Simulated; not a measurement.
# PtS2: a line through an energy map

One line of a two-coordinate grid on PtS2 (P-3m1, No. 164; 3 atoms in the cell): amplitude of mode 6 (303 cm⁻¹) is varied, at amplitude of mode 4 (293 cm⁻¹) = −0.103 Å.

The COD entry's cell or inner coordinates are ideal or old and differ from later refinements, so a difference from it is no clean test against experiment.

Program: an electronic-structure code. Level of theory: DFT PBE+D3(BJ), scalar-relativistic, plane waves, PAW. These are calculated values, not measurements.

8 further runs of the same task are left out: 2 that didn't finish, 6 set aside as unsound or not needed.

## 1. Starting point

Symmetry: P-3m1, No. 164, trigonal system. The conventional cell has a = 3.583 Å, b = 3.583 Å, c = 4.663 Å, α = 90.00°, β = 90.00°, γ = 120.00°. Around Pt (site symmetry -3m) lie 6 S at 2.39 Å. S (site symmetry 3m) has 3 Pt at 2.39 Å as nearest neighbours.

Coordinates:

```cif
data_structure
_symmetry_space_group_name_H-M 'P 1'
_symmetry_Int_Tables_number 1
_cell_length_a 3.5833
_cell_length_b 3.5833
_cell_length_c 4.6628
_cell_angle_alpha 90.000
_cell_angle_beta 90.000
_cell_angle_gamma 120.000
_cell_volume 51.85
loop_
_atom_site_label
_atom_site_type_symbol
_atom_site_fract_x
_atom_site_fract_y
_atom_site_fract_z
_atom_site_occupancy
Pt1 Pt 0.00000 0.00000 0.00000 1
S1 S 0.33333 0.66667 0.25874 1
S2 S 0.66667 0.33333 0.74126 1
```

This cell was relaxed beforehand with the same method: volume 17.28 Å³/atom, gap on the mesh 0.05 eV.

## 2. What is varied

The energy is mapped over two normal modes frozen in (zone-centre modes of the cell shown).

First coordinate, amplitude of mode 4 (293 cm⁻¹), largest displacement: 11 values from −0.172 Å. Second coordinate, amplitude of mode 6 (303 cm⁻¹), largest displacement: 11 values from −0.065 Å.

Nothing else is relaxed (the cell and all other modes fixed). Energies count from the relaxed high-symmetry cell. Points are written as (first, second).

The modes come from a phonon run on the reference cell, made beforehand.

The patterns, per unit of each coordinate (Å):

```
atom      x1     y1     z1      x2     y2     z2
 Pt1   0.000  0.000  0.000  -0.329  0.000  0.000
  S2   1.000  0.000  0.000   1.000  0.000  0.000
  S3  -1.000  0.000  0.000   1.000  0.000  0.000
```

## 3. The run at (−0.103 Å, −0.065 Å)

input.yaml reads:

```yaml
crystal:
  lattice:
    - [3.5832742325, 0.0, 0.0]
    - [-1.7916371163, 3.1032065141, 0.0]
    - [0.0, 0.0, 4.6628322088]
  atoms:
    - { symbol: Pt, position: [0.0059621812, 0.0, 0.0] }
    - { symbol: S, position: [0.2863930243, 0.6666666667, 0.2587415406] }
    - { symbol: S, position: [0.6773273076, 0.3333333333, 0.7412584594] }
basis:
  ecutwfc: 420
kpoints:
  mp_grid: { grid: [12, 12, 8] }
hamiltonian:
  xc: pbe
  pseudopotentials: { kind: paw, paw: { folder: soft_1 } }
  dispersion: d3bj
scf:
  occupations: { method: gaussian, width: 0.03 }
output:
  forces: true
  stress: true
  eigenvalues: true
```

Launch:

```bash
dft run input.yaml --threads 1 --pin off --max-ram 2048MiB --backend cpu --events-out ev --progress --plain --runs-dir out
```

Further runs follow: the other points of the line.

Before running it: what results should come out? Wanted: for each run, amplitude of mode 6; energy; slope; pressure; largest force on an atom.

The runs gave:

| amplitude of mode 6 (303 cm⁻¹), largest displacement (Å) | step | energy (meV) | slope (meV per Å) | pressure (GPa) | largest force on an atom (eV/Å) |
| --- | --- | --- | --- | --- | --- |
| −0.065 | 3 | 169 | −1897 | 1.68 | 1.83 |
| −0.052 | 4 | 147 | −1514 | 1.48 | 1.68 |
| −0.039 | 5 | 130 | −1133 | 1.31 | 1.52 |
| −0.026 | 6 | 118 | −754 | 1.20 | 1.36 |
| −0.013 | 7 | 110 | −377 | 1.13 | 1.22 |
| 0.000 | 8 | 108 | 0 | 1.11 | 1.07 |
| 0.013 | – | 110 | 377 | 1.13 | 1.22 |
| 0.026 | – | 118 | 754 | 1.20 | 1.36 |
| 0.039 | – | 130 | 1133 | 1.31 | 1.52 |
| 0.052 | – | 147 | 1514 | 1.48 | 1.68 |
| 0.065 | – | 169 | 1897 | 1.68 | 1.83 |

Energies count from the relaxed high-symmetry cell. Rows without a step come from runs not printed here or follow by symmetry. Slopes come from the forces (and the stress, where the cell changes), not from differences of energies.

Along the line the energy is lowest at 0.000 Å, 108 meV from the zero. A fit to energies and slopes at the lowest point and its two neighbours puts the minimum at 0.0000 Å, with a curvature of about 29000 meV per Å². The highest point computed, at −0.065 Å, lies 61 meV above the lowest. This is one cut through a surface in two coordinates; the map's lowest point lies off it. The gap on the mesh closes on part of the grid. Spin-orbit coupling is left out for Pt.

Cost: 10 timed runs behind this (inputs of 3 atoms; 2 unconverged or failed) lasted 10 s to 8.6 min of wall time each (median 16 s), on one thread of AMD EPYC 9R45 (Zen 5). Among them: PBE+D3(BJ) cell relaxation, 16 s; PBE+D3(BJ) single point (6 runs), 10 to 22 s each. Each time covers all that its run computed. The hosts were shared, so the times are rough. The program was a development build.
